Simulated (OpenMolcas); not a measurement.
# W³⁺ among point charges: CASSCF levels and susceptibility

Aim: the splitting of the states of W³⁺ in the field of 6 point charges, its lowest levels with spin-orbit coupling and its magnetic susceptibility.

Method: state-averaged CASSCF, spin-orbit coupling by RASSI with atomic mean-field integrals. Code: OpenMolcas 26.06.

1 further run of the same task is left out (it didn't finish).

## (1) Starting point

| Quantity | Value |
| --- | --- |
| Species | W³⁺ (tungsten, Z = 74, 71 electrons) |
| Basis | ANO-RCC-VTZP [8s7p5d3f2g1h], 104 functions |
| Scalar Hamiltonian | DKH2, point nucleus |
| Inactive shells | 1s 2s 2p 3s 3p 3d 4s 4p 4d 4f 5s 5p |
| Active space | 3 electrons in 5 orbitals (5d) |
| Some configurations of this space | 5d³ |
| Orbitals | optimised for each spin and parity, averaged over all roots |

Outer shells as boxes (Hund's rule):

5d3
```
5d [↑ ][↑ ][↑ ][  ][  ]
```

The ion sits among 6 point charges of -1.7 e arranged as a trigonal prism (D3h), 2.08 Å from the ion, with a polar angle of 41.7° against the regular 49.1°. The active orbitals were held to one l.

Each step is its own input file, run in one work folder so that later steps find the files of earlier ones. Labels, J, g values, rates, χT and fits are worked out afterwards by a script from the matrices that RASSI stores.

## (2) One- and two-electron integrals

a.inp

```
&GATEWAY
Coord
1

W 0.0 0.0 0.0
Basis=ANO-RCC-VTZP
Group=NoSym
NoMove
AngMom=0.0 0.0 0.0
AMFI
XField
6 Angstrom 0
1.384628 0.000000 1.552162 -1.700000
-0.692314 1.199123 1.552162 -1.700000
-0.692314 -1.199123 1.552162 -1.700000
1.384628 0.000000 -1.552162 -1.700000
-0.692314 1.199123 -1.552162 -1.700000
-0.692314 -1.199123 -1.552162 -1.700000
&SEWARD
```

Started as:

```sh
OMP_NUM_THREADS=1 MOLCAS_MEM=1689 MOLCAS_PROJECT=a pymolcas a.inp > a.log
```

What it wrote:

```text
Basis set label: W.ANO-RCC...8S7P5D3F2G1H.

      Electronic valence basis set:
      ------------------
      Associated Effective Charge  74.000000 au
      Associated Actual Charge     74.000000 au
      Nuclear Model: Point charge

      Shell  nPrim  nBasis  Cartesian Spherical Contaminant
         s      24       8        X
         p      21       7        X
         d      15       5                 X
         f      11       3                 X
         g       4       2                 X
         h       2       1                 X
                  Relativistic Douglas-Kroll-Hess integrals:
                    - DKH order of Hamiltonian: 2
                    - DKH order of Properties : 0
                  Atomic mean-field integrals
```

## (3) Reference wave functions, quartets, 10 roots

a.inp

```
&RASSCF
FileOrb=start.orb
Symmetry=1
Spin=4
nActEl=3 0 0
Inactive=34
Ras2=5
CIRoot=10 10 1
SDav=10
CIMx=300
Iter=120 100
PrWF=0.3
OrbListing=Nothing
MaxOrb=0
SupSym
1
25 10 11 12 13 14 19 20 21 22 23 35 36 37 38 39 52 53 54 55 56 57 58 59
60 61
>>> COPY $Project.JobIph JOB001
```

start.orb holds the contracted functions of the basis, ordered by shell, or the orbitals of the step before.

What it wrote:

```text
Wave function specifications:
      -----------------------------

      Number of closed shell electrons          68
      Number of electrons in active shells       3
      Max number of holes in RAS1 space          0
      Max nr of electrons in RAS3 space          0
      Number of inactive orbitals               34
      Number of active orbitals                  5
      Number of secondary orbitals              65
      Spin quantum number                      1.5
      State symmetry                             1
Orbital specifications:
      -----------------------

      Symmetry species                           1
                                                 a
      Frozen orbitals                            0
      Inactive orbitals                         34
      Active orbitals                            5
      RAS1 orbitals                              0
      RAS2 orbitals                              5
      RAS3 orbitals                              0
      Secondary orbitals                        65
      Deleted orbitals                           0
      Number of basis functions                104
      Number of CSFs                            10
      Number of root(s) required                10
      Iter CI   SX   CI       RASSCF       Energy    max ROT     max BLB   max BLB  Level Ln srch  Step   QN
          iter iter root      energy       change     param      element    value   shift minimum  type update
 Nr of preliminary CI iterations:   1
      Total energies have been shifted. Add               -16000.00 au
        1   1   14    0  -133.37596605    0.00E+00   2.39E-01*  34  45 1  1.81E-01*  0.00   0.00    SX    NO
        2   1   16    0  -133.45280835   -7.68E-02*  1.03E-01*  24  62 1 -1.47E-01*  0.00   0.00    SX    NO
        3   1   15    0  -133.45184119    9.67E-04*  8.42E-02   30  68 1  1.61E-01*  0.00   0.00    SX    NO
        4   1   15    0  -133.45108783    7.53E-04*  7.13E-02   24  62 1 -1.69E-01*  0.00   0.00    SX    NO
        5   1   15    0  -133.44869692    2.39E-03*  4.07E-02   24  62 1  1.83E-01*  0.00   0.49    SX   YES
        6   1   14    0  -133.46735770   -1.87E-02*  3.22E-03   24  62 1 -3.91E-02*  0.00   0.83    QN   YES
        7   1   10    0  -133.46824354   -8.86E-04*  1.23E-04   24  62 1  8.60E-04*  0.00   0.99    QN   YES
        8   1    9    0  -133.46824414   -6.01E-07* -9.14E-05   33  47 1  7.03E-05   0.00   1.09    QN   YES
        9   1    7    0  -133.46824415   -1.15E-08* -3.57E-05   33  47 1  1.28E-05   0.00   0.90    QN   YES
       10   1    6    0  -133.46824416   -7.06E-10   6.35E-06   33  47 1 -4.29E-06   0.00   0.81    QN   YES
      Convergence after 10 iterations
       11   1    6    0  -133.46824416   -5.82E-11   6.35E-06   37  59 1 -2.60E-07   0.00   0.81    QN   YES
      Natural orbitals and occupation numbers for root  1
      sym 1:   0.993227   0.006773   1.000000   0.006773   0.993227
      Natural orbitals and occupation numbers for root  2
      sym 1:   0.966811   0.966811   0.033189   0.033189   1.000000
      Natural orbitals and occupation numbers for root  3
      sym 1:   0.966811   0.033189   0.033189   0.966811   1.000000
::    RASSCF root number  1 Total energy: -16133.56185187
::    RASSCF root number  2 Total energy: -16133.53991106
::    RASSCF root number  3 Total energy: -16133.53991106
::    RASSCF root number  4 Total energy: -16133.46504198
::    RASSCF root number  5 Total energy: -16133.46504198
::    RASSCF root number  6 Total energy: -16133.45848167
::    RASSCF root number  7 Total energy: -16133.45848167
::    RASSCF root number  8 Total energy: -16133.43823073
::    RASSCF root number  9 Total energy: -16133.43823073
::    RASSCF root number 10 Total energy: -16133.31725882
```

## (4) CASSCF: doublets, 40 roots

a.inp

```
&RASSCF
FileOrb=start.orb
Symmetry=1
Spin=2
nActEl=3 0 0
Inactive=34
Ras2=5
CIRoot=40 40 1
SDav=40
CIMx=300
Iter=120 100
PrWF=0.3
OrbListing=Nothing
MaxOrb=0
SupSym
1
25 10 11 12 13 14 19 20 21 22 23 35 36 37 38 39 52 53 54 55 56 57 58 59
60 61
>>> COPY $Project.JobIph JOB002
```

What it wrote:

```text
Wave function specifications:
      -----------------------------

      Number of closed shell electrons          68
      Number of electrons in active shells       3
      Max number of holes in RAS1 space          0
      Max nr of electrons in RAS3 space          0
      Number of inactive orbitals               34
      Number of active orbitals                  5
      Number of secondary orbitals              65
      Spin quantum number                      0.5
      State symmetry                             1
Orbital specifications:
      -----------------------

      Symmetry species                           1
                                                 a
      Frozen orbitals                            0
      Inactive orbitals                         34
      Active orbitals                            5
      RAS1 orbitals                              0
      RAS2 orbitals                              5
      RAS3 orbitals                              0
      Secondary orbitals                        65
      Deleted orbitals                           0
      Number of basis functions                104
      Number of CSFs                            40
      Number of root(s) required                40
      Iter CI   SX   CI       RASSCF       Energy    max ROT     max BLB   max BLB  Level Ln srch  Step   QN
          iter iter root      energy       change     param      element    value   shift minimum  type update
 Nr of preliminary CI iterations:   1
      Total energies have been shifted. Add               -16000.00 au
        1   1   13    0  -133.39009902    0.00E+00  -4.54E-02   39  56 1 -6.81E-03*  0.00   0.00    SX    NO
        2   1   15    0  -133.39054652   -4.48E-04*  3.32E-02   33  46 1 -9.38E-03*  0.00   0.00    SX    NO
        3   1   15    0  -133.39067962   -1.33E-04*  2.52E-02   30  65 1 -9.79E-03*  0.00   0.00    SX    NO
        4   1   14    0  -133.39069412   -1.45E-05*  2.06E-02   24  62 1  1.28E-02*  0.00   0.00    SX    NO
        5   1   14    0  -133.39068876    5.36E-06*  1.20E-02   24  62 1 -1.54E-02*  0.00   0.50    SX   YES
        6   1   13    0  -133.39085893   -1.70E-04*  2.21E-03   24  62 1  6.88E-03*  0.00   0.72    QN   YES
        7   1   10    0  -133.39089116   -3.22E-05*  9.00E-04   25  75 1  3.07E-04*  0.00   0.99    QN   YES
        8   1   10    0  -133.39089132   -1.65E-07*  3.52E-04   24  69 1 -1.80E-04*  0.00   0.61    QN   YES
        9   1    3    0  -133.39089143   -1.13E-07*  1.74E-07   32  47 1  7.70E-07   0.00   1.00    QN   YES
       10   1    2    0  -133.39089143   -7.28E-12   8.78E-08   32  47 1  1.70E-07   0.00   1.01    QN   YES
      Convergence after 10 iterations
       11   1    2    0  -133.39089143    1.64E-11   8.78E-08   32  50 1  9.54E-08   0.00   1.01    QN   YES
      Natural orbitals and occupation numbers for root  1
      sym 1:   0.036680   0.046584   1.900787   0.036680   0.979270
      Natural orbitals and occupation numbers for root  2
      sym 1:   1.900787   0.979270   0.046584   0.036680   0.036680
      Natural orbitals and occupation numbers for root  3
      sym 1:   0.997419   0.005161   0.994839   0.005161   0.997419
::    RASSCF root number  1 Total energy: -16133.53913945
::    RASSCF root number  2 Total energy: -16133.53913945
::    RASSCF root number  3 Total energy: -16133.50878406
::    RASSCF root number  4 Total energy: -16133.50878406
::    RASSCF root number  5 Total energy: -16133.49473595
::    RASSCF root number  6 Total energy: -16133.49473595
::    RASSCF root number  7 Total energy: -16133.49110244
::    RASSCF root number  8 Total energy: -16133.48435346
::    RASSCF root number  9 Total energy: -16133.48435346
::    RASSCF root number 10 Total energy: -16133.48428799
::    RASSCF root number 11 Total energy: -16133.48243246
::    RASSCF root number 12 Total energy: -16133.48243246
::    RASSCF root number 13 Total energy: -16133.46091215
::    RASSCF root number 14 Total energy: -16133.46091215
::    RASSCF root number 15 Total energy: -16133.40318846
::    RASSCF root number 16 Total energy: -16133.40318846
::    RASSCF root number 17 Total energy: -16133.39909311
::    RASSCF root number 18 Total energy: -16133.39909311
::    RASSCF root number 19 Total energy: -16133.39487339
::    RASSCF root number 20 Total energy: -16133.39487339
::    RASSCF root number 21 Total energy: -16133.39327879
::    RASSCF root number 22 Total energy: -16133.39327879
::    RASSCF root number 23 Total energy: -16133.38974283
::    RASSCF root number 24 Total energy: -16133.38974282
::    RASSCF root number 25 Total energy: -16133.38357244
::    RASSCF root number 26 Total energy: -16133.38166192
::    RASSCF root number 27 Total energy: -16133.38166192
::    RASSCF root number 28 Total energy: -16133.37487553
::    RASSCF root number 29 Total energy: -16133.36677482
::    RASSCF root number 30 Total energy: -16133.36677482
```

(Continued in part 2 of 2.)

Cost: the OpenMolcas run behind this needed 20 s (wall time) on one thread of Arm Neoverse V2. The host was shared with other jobs, which can slow a run.
